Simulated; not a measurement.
# C₂H₈AlNS: single points with varied inputs, part 2 of 2

Gaussian basis; the settings change from run to run. Earlier steps stand in the parts before.

**6. PBE0-DH/x2c-TZVPPall**

Options: charge -1, multiplicity 2, density fitting with def2-universal-jkfit, finite nuclei, the search for lower states set to off.

in.yaml reads:

```yaml
crystal:
  periodic: [false, false, false]
  atoms:
    - {symbol: C, position_ang: [-1.232250, 0.513703, 0.943146]}
    - {symbol: C, position_ang: [0.010924, -0.173257, 0.543835]}
    - {symbol: N, position_ang: [0.895965, -0.389179, 1.459993]}
    - {symbol: Al, position_ang: [0.590840, -0.712686, -1.372662]}
    - {symbol: S, position_ang: [0.824853, 1.316200, -2.321237]}
    - {symbol: H, position_ang: [-1.292469, 0.775668, 2.005000]}
    - {symbol: H, position_ang: [-1.322709, 1.418202, 0.334035]}
    - {symbol: H, position_ang: [-2.084665, -0.114933, 0.669221]}
    - {symbol: H, position_ang: [1.762491, -0.847300, 1.192731]}
    - {symbol: H, position_ang: [0.784430, -0.107430, 2.429361]}
    - {symbol: H, position_ang: [-0.557517, -1.634768, -1.993537]}
    - {symbol: H, position_ang: [2.013532, -1.357620, -0.948347]}
    - {symbol: H, position_ang: [-0.373124, 1.278402, -2.926739]}
basis:
  gaussian: {orbitals: x2c-TZVPPall, fitting: {mean_field: def2-universal-jkfit}, nuclear_model: gaussian}
total_charge: -1
magnetization: {spin_polarized: true, initial_magnetization: 1}
hamiltonian: {xc: {name: PBE0-DH}}
scf: {lower_state_search: off}
```

Run with:

```console
$ dft run in.yaml --threads 4 --pin off --events-out ev --progress --plain --max-ram 10444MiB
```

Standard output (excerpt; [...] marks lines left out):

```text
Functional definition: PBE0-DH
  name "PBE0-DH"
  cite "Brémond & Adamo, J. Chem. Phys. 135, 024106 (2011) doi:10.1063/1.3604569"
  cite "Perdew, Burke & Ernzerhof, Phys. Rev. Lett. 77, 3865 (1996) doi:10.1103/PhysRevLett.77.3865"
[...]
627 factors; integrals over basis functions are off by at most 1.3e0 eV
[...]
mean field -21156.53394368 eV, -777.4882820164 hartree, gradient 4.4e-6 eV, S^2 0.757309; 0 other end points of the search recorded, 0 dependent functions left out
13 core orbitals not correlated: weight in the atoms' cores, before any rotation towards them, 1.000 or more for the frozen orbitals, at most 0.000 for the correlated occupied ones
reference -21156.53396911 eV, -777.4882829508 hartree; 16, 15 occupied and 260, 261 virtual orbitals, 627 factors
second order -27.70281135 eV of doubles, -0.00000000 eV of singles
Total energy: -21159.99682052 eV, -777.6155403933 hartree
Relativity: scalar
Checks for a lower state left out: stability, starts, cluster_reference, orbital_swaps, neighbouring_geometries, increment
```

Run time: 2.5 s. Hardware: 4 threads, shared host.

⟨S²⟩ 0.757.

**7. PBEsol/6-31G**

Set apart from the defaults: unrestricted orbitals, coordinates scaled by 1.12, a grid of angular degree 47, D4 dispersion.

in.yaml reads:

```yaml
crystal:
  periodic: [false, false, false]
  atoms:
    - {symbol: C, position_ang: [-1.380120, 0.575348, 1.056324]}
    - {symbol: C, position_ang: [0.012235, -0.194048, 0.609096]}
    - {symbol: N, position_ang: [1.003480, -0.435881, 1.635193]}
    - {symbol: Al, position_ang: [0.661741, -0.798209, -1.537382]}
    - {symbol: S, position_ang: [0.923836, 1.474144, -2.599785]}
    - {symbol: H, position_ang: [-1.447566, 0.868748, 2.245600]}
    - {symbol: H, position_ang: [-1.481435, 1.588386, 0.374119]}
    - {symbol: H, position_ang: [-2.334825, -0.128725, 0.749527]}
    - {symbol: H, position_ang: [1.973990, -0.948976, 1.335858]}
    - {symbol: H, position_ang: [0.878562, -0.120321, 2.720884]}
    - {symbol: H, position_ang: [-0.624419, -1.830940, -2.232761]}
    - {symbol: H, position_ang: [2.255156, -1.520534, -1.062149]}
    - {symbol: H, position_ang: [-0.417899, 1.431810, -3.277948]}
basis:
  gaussian: {orbitals: 6-31G, final_grid: {core_spheres: 20, valence_spheres: 16, degree: 47}}
magnetization: {spin_polarized: true, initial_magnetization: 0}
hamiltonian: {xc: {name: PBEsol}, dispersion: d4}
output: {forces: true}
```

Same command.

Standard output (excerpt; [...] marks lines left out):

```text
Functional definition: PBEsol
  name "PBEsol"
  cite "Perdew et al., Phys. Rev. Lett. 100, 136406 (2008) doi:10.1103/PhysRevLett.100.136406"
  cite "Perdew, Burke & Ernzerhof, Phys. Rev. Lett. 77, 3865 (1996) doi:10.1103/PhysRevLett.77.3865"
  parent pbesol
[...]
920 factors; integrals over basis functions are off by at most 3.2e-4 eV
[...]
mean field -21062.35498321 eV, -774.0272690559 hartree, gradient 6.3e-6 eV, S^2 0.000000; 2 other end points of the search recorded, 0 dependent functions left out
[...]
reference -21062.35502912 eV, -774.0272707432 hartree; 28, 28 occupied and 41, 41 virtual orbitals, 920 factors
Total energy: -21062.45038909 eV, -774.0307751574 hartree
Atom 0 at    -1.380120     0.575348     1.056324 Å, force     0.277787    -0.096825    -0.168276 eV/Å
Atom 1 at     0.012235    -0.194048     0.609096 Å, force     1.176077     0.207204     2.751077 eV/Å
[...]
Atom 3 at     0.661741    -0.798209    -1.537382 Å, force     0.017267     0.044268     0.609076 eV/Å
Atom 4 at     0.923836     1.474144    -2.599785 Å, force    -1.751090    -1.218108    -0.180686 eV/Å
Atom 5 at    -1.447566     0.868748     2.245600 Å, force     0.197568    -0.678819    -2.656488 eV/Å
Atom 6 at    -1.481435     1.588386     0.374119 Å, force     0.375509    -2.293335     1.521679 eV/Å
Atom 7 at    -2.334825    -0.128725     0.749527 Å, force     2.246303     1.473433     0.695440 eV/Å
Atom 8 at     1.973990    -0.948976     1.335858 Å, force    -2.837943     1.481034     0.675870 eV/Å
Atom 9 at     0.878562    -0.120321     2.720884 Å, force     0.344303    -0.873060    -3.025880 eV/Å
Atom 10 at    -0.624419    -1.830940    -2.232761 Å, force     0.983180     0.862130     0.558420 eV/Å
Atom 11 at     2.255156    -1.520534    -1.062149 Å, force    -1.191888     0.588613    -0.287847 eV/Å
Atom 12 at    -0.417899     1.431810    -3.277948 Å, force     1.577636     0.053462     0.786588 eV/Å
Dipole moment:    -0.447457    -0.122194     1.618553 e Å
```

It took 1.4 s on 4 threads, shared host.

Largest force 3.272 eV/Å, dipole 8.09 D, ⟨S²⟩ 0.000.

**8. r2SCAN0/aug-cc-pVTZ**

Options: finite nuclei.

in.yaml reads:

```yaml
crystal:
  periodic: [false, false, false]
  atoms:
    - {symbol: C, position_ang: [-1.232250, 0.513703, 0.943146]}
    - {symbol: C, position_ang: [0.010924, -0.173257, 0.543835]}
    - {symbol: N, position_ang: [0.895965, -0.389179, 1.459993]}
    - {symbol: Al, position_ang: [0.590840, -0.712686, -1.372662]}
    - {symbol: S, position_ang: [0.824853, 1.316200, -2.321237]}
    - {symbol: H, position_ang: [-1.292469, 0.775668, 2.005000]}
    - {symbol: H, position_ang: [-1.322709, 1.418202, 0.334035]}
    - {symbol: H, position_ang: [-2.084665, -0.114933, 0.669221]}
    - {symbol: H, position_ang: [1.762491, -0.847300, 1.192731]}
    - {symbol: H, position_ang: [0.784430, -0.107430, 2.429361]}
    - {symbol: H, position_ang: [-0.557517, -1.634768, -1.993537]}
    - {symbol: H, position_ang: [2.013532, -1.357620, -0.948347]}
    - {symbol: H, position_ang: [-0.373124, 1.278402, -2.926739]}
basis:
  gaussian: {orbitals: aug-cc-pVTZ, nuclear_model: gaussian}
hamiltonian: {xc: {name: r2SCAN0}}
```

The command is unchanged.

Standard output (excerpt; [...] marks lines left out):

```text
Functional definition: r2SCAN0
  name "r2SCAN0"
  cite "Bursch, Neugebauer, Ehlert & Grimme, J. Chem. Phys. 156, 134105 (2022) doi:10.1063/5.0086040"
  cite "Furness, Kaplan, Ning, Perdew & Sun, J. Phys. Chem. Lett. 11, 8208 (2020) doi:10.1021/acs.jpclett.0c02405"
  cite "Furness, Kaplan, Ning, Perdew & Sun, J. Phys. Chem. Lett. 11, 9248 (2020) doi:10.1021/acs.jpclett.0c03077"
  parent r2scan
[...]
1826 factors; their error is unknown
[...]
mean field -21125.16337846 eV, -776.3354350085 hartree, gradient 1.3e-5 eV, S^2 0.000000; 0 other end points of the search recorded, 0 dependent functions left out
reference -21125.16339919 eV, -776.3354357701 hartree; 28, 28 occupied and 394, 394 virtual orbitals, 1826 factors
Total energy: -21125.16339919 eV, -776.3354357701 hartree
```

It took 5.5 s on 4 threads, shared host; peak memory 1.4 GiB.

**9. B2PLYP/def2-TZVP**

Edit in.yaml of step 8 so:

```diff
@@ -17,3 +17,3 @@
 basis:
-  gaussian: {orbitals: aug-cc-pVTZ, nuclear_model: gaussian}
-hamiltonian: {xc: {name: r2SCAN0}}
+  gaussian: {orbitals: def2-TZVP}
+hamiltonian: {xc: {name: B2PLYP}}
```

The command is unchanged.

Standard output (excerpt; [...] marks lines left out):

```text
Functional definition: B2PLYP
  name "B2PLYP"
  cite "Grimme, J. Chem. Phys. 124, 034108 (2006) doi:10.1063/1.2148954"
  cite "Becke, Phys. Rev. A 38, 3098 (1988) doi:10.1103/PhysRevA.38.3098"
  cite "Lee, Yang & Parr, Phys. Rev. B 37, 785 (1988) doi:10.1103/PhysRevB.37.785"
[...]
1439 factors; integrals over basis functions are off by at most 1.2e-3 eV
[...]
mean field -21112.01317153 eV, -775.8521738171 hartree, gradient 6.4e-6 eV, S^2 0.000000; 0 other end points of the search recorded, 0 dependent functions left out
13 core orbitals not correlated: weight in the atoms' cores, before any rotation towards them, 1.000 or more for the frozen orbitals, at most 0.000 for the correlated occupied ones
reference -21112.01336646 eV, -775.8521809807 hartree; 15, 15 occupied and 187, 187 virtual orbitals, 1439 factors
second order -26.01844840 eV of doubles, -0.00000000 eV of singles
Total energy: -21119.03834753 eV, -776.1103442732 hartree
```

It took 2.1 s on 4 threads, shared host.

**10. wB97X/def2-SVPD**

Options: atoms shaken by 0.08 Å, density fitting with def2-universal-jkfit.

in.yaml reads:

```yaml
crystal:
  periodic: [false, false, false]
  atoms:
    - {symbol: C, position_ang: [-1.244971, 0.441228, 0.933010]}
    - {symbol: C, position_ang: [-0.037583, -0.132258, 0.502161]}
    - {symbol: N, position_ang: [0.894248, -0.403821, 1.290219]}
    - {symbol: Al, position_ang: [0.623102, -0.816132, -1.376203]}
    - {symbol: S, position_ang: [0.849373, 1.226624, -2.267779]}
    - {symbol: H, position_ang: [-1.359800, 0.680716, 2.100666]}
    - {symbol: H, position_ang: [-1.360336, 1.491458, 0.436735]}
    - {symbol: H, position_ang: [-2.119151, -0.051734, 0.605850]}
    - {symbol: H, position_ang: [1.836157, -0.876560, 1.220024]}
    - {symbol: H, position_ang: [0.821063, -0.128997, 2.343736]}
    - {symbol: H, position_ang: [-0.476561, -1.574945, -1.919728]}
    - {symbol: H, position_ang: [2.243044, -1.279674, -0.881840]}
    - {symbol: H, position_ang: [-0.288381, 1.166180, -2.910566]}
basis:
  gaussian: {orbitals: def2-SVPD, fitting: {mean_field: def2-universal-jkfit}}
hamiltonian: {xc: {name: wB97X}}
```

The command is unchanged.

Standard output (excerpt; [...] marks lines left out):

```text
Functional definition: wB97X
  name "wB97X"
  cite "Chai & Head-Gordon, J. Chem. Phys. 128, 084106 (2008) doi:10.1063/1.2834918"
  cite "Becke, J. Chem. Phys. 107, 8554 (1997) doi:10.1063/1.475007"
[...]
  # The coefficients of nought are those of the uniform gas.
[...]
      + exact_x_lr(omega)
[...]
      + integral(e_c_pw_opposite_spin*poly(b97_u_opposite, 1, cos1, cos2, cos3, cos4))
627 factors; integrals over basis functions are off by at most 3.9e-1 eV
627 factors; integrals over basis functions are off by at most 1.4e-5 eV
[...]
mean field -21117.18256366 eV, -776.0421454741 hartree, gradient 4.2e-5 eV, S^2 0.000000; 0 other end points of the search recorded, 0 dependent functions left out
reference -21117.18251303 eV, -776.0421436134 hartree; 28, 28 occupied and 147, 147 virtual orbitals, 627 factors
Total energy: -21117.18251303 eV, -776.0421436134 hartree
```

Wall time 2.1 s (4 threads, shared host).

**11. The runs in one table**

| level | charge | multiplicity | geometry | functions | energy (eV) | time |
| --- | --- | --- | --- | --- | --- | --- |
| PBEsol/aug-pcseg-2 | 0 | 1 | relaxed | 422 | -21070.331 | 30 s |
| B3LYP/def2-mTZVP | 0 | 1 | scaled, point charge | 125 | -21129.128 | 1.1 s |
| B2GP-PLYP/aug-cc-pVDZ | 0 | 1 | relaxed | 195 | -21113.419 | 6.5 s |
| PBE0/aug-cc-pVDZ | 0 | 1 | shaken | 195 | -21138.701 | 2.6 s |
| PBE0-DH/x2c-TZVPPall | -1 | 2 | relaxed | 289 | -21159.997 | 2.5 s |
| PBEsol/6-31G | 0 | 1 | scaled | 69 | -21062.450 | 1.4 s |
| r2SCAN0/aug-cc-pVTZ | 0 | 1 | relaxed | 422 | -21125.163 | 5.5 s |
| B2PLYP/def2-TZVP | 0 | 1 | relaxed | 215 | -21119.038 | 2.1 s |
| wB97X/def2-SVPD | 0 | 1 | shaken | 175 | -21117.183 | 2.1 s |

**12. Outcome**

The summary covers parts 1 to 2.

| quantity | value |
| --- | --- |
| runs | 9 |
| quickest | B3LYP/def2-mTZVP, 1.1 s |
| slowest | PBEsol/aug-pcseg-2, 30 s |
| spread of total energies, same state and geometry | 54.8 eV |
| dipole, same state and geometry | 6.93 to 7.37 D |

**Reading.** Run time spans a factor of 28, from B3LYP/def2-mTZVP to PBEsol/aug-pcseg-2. The jobs differ in tasks and options as well as level. Total energies at one charge and spin differ by 55 eV between levels, so only differences within one level mean anything. At the PBE0-D4/def2-TZVP geometry and in the same state, runs without warnings or point charges leave forces up to 0.69 eV/Å (B2GP-PLYP/aug-cc-pVDZ), against 68.0 eV/Å where the atoms were moved.
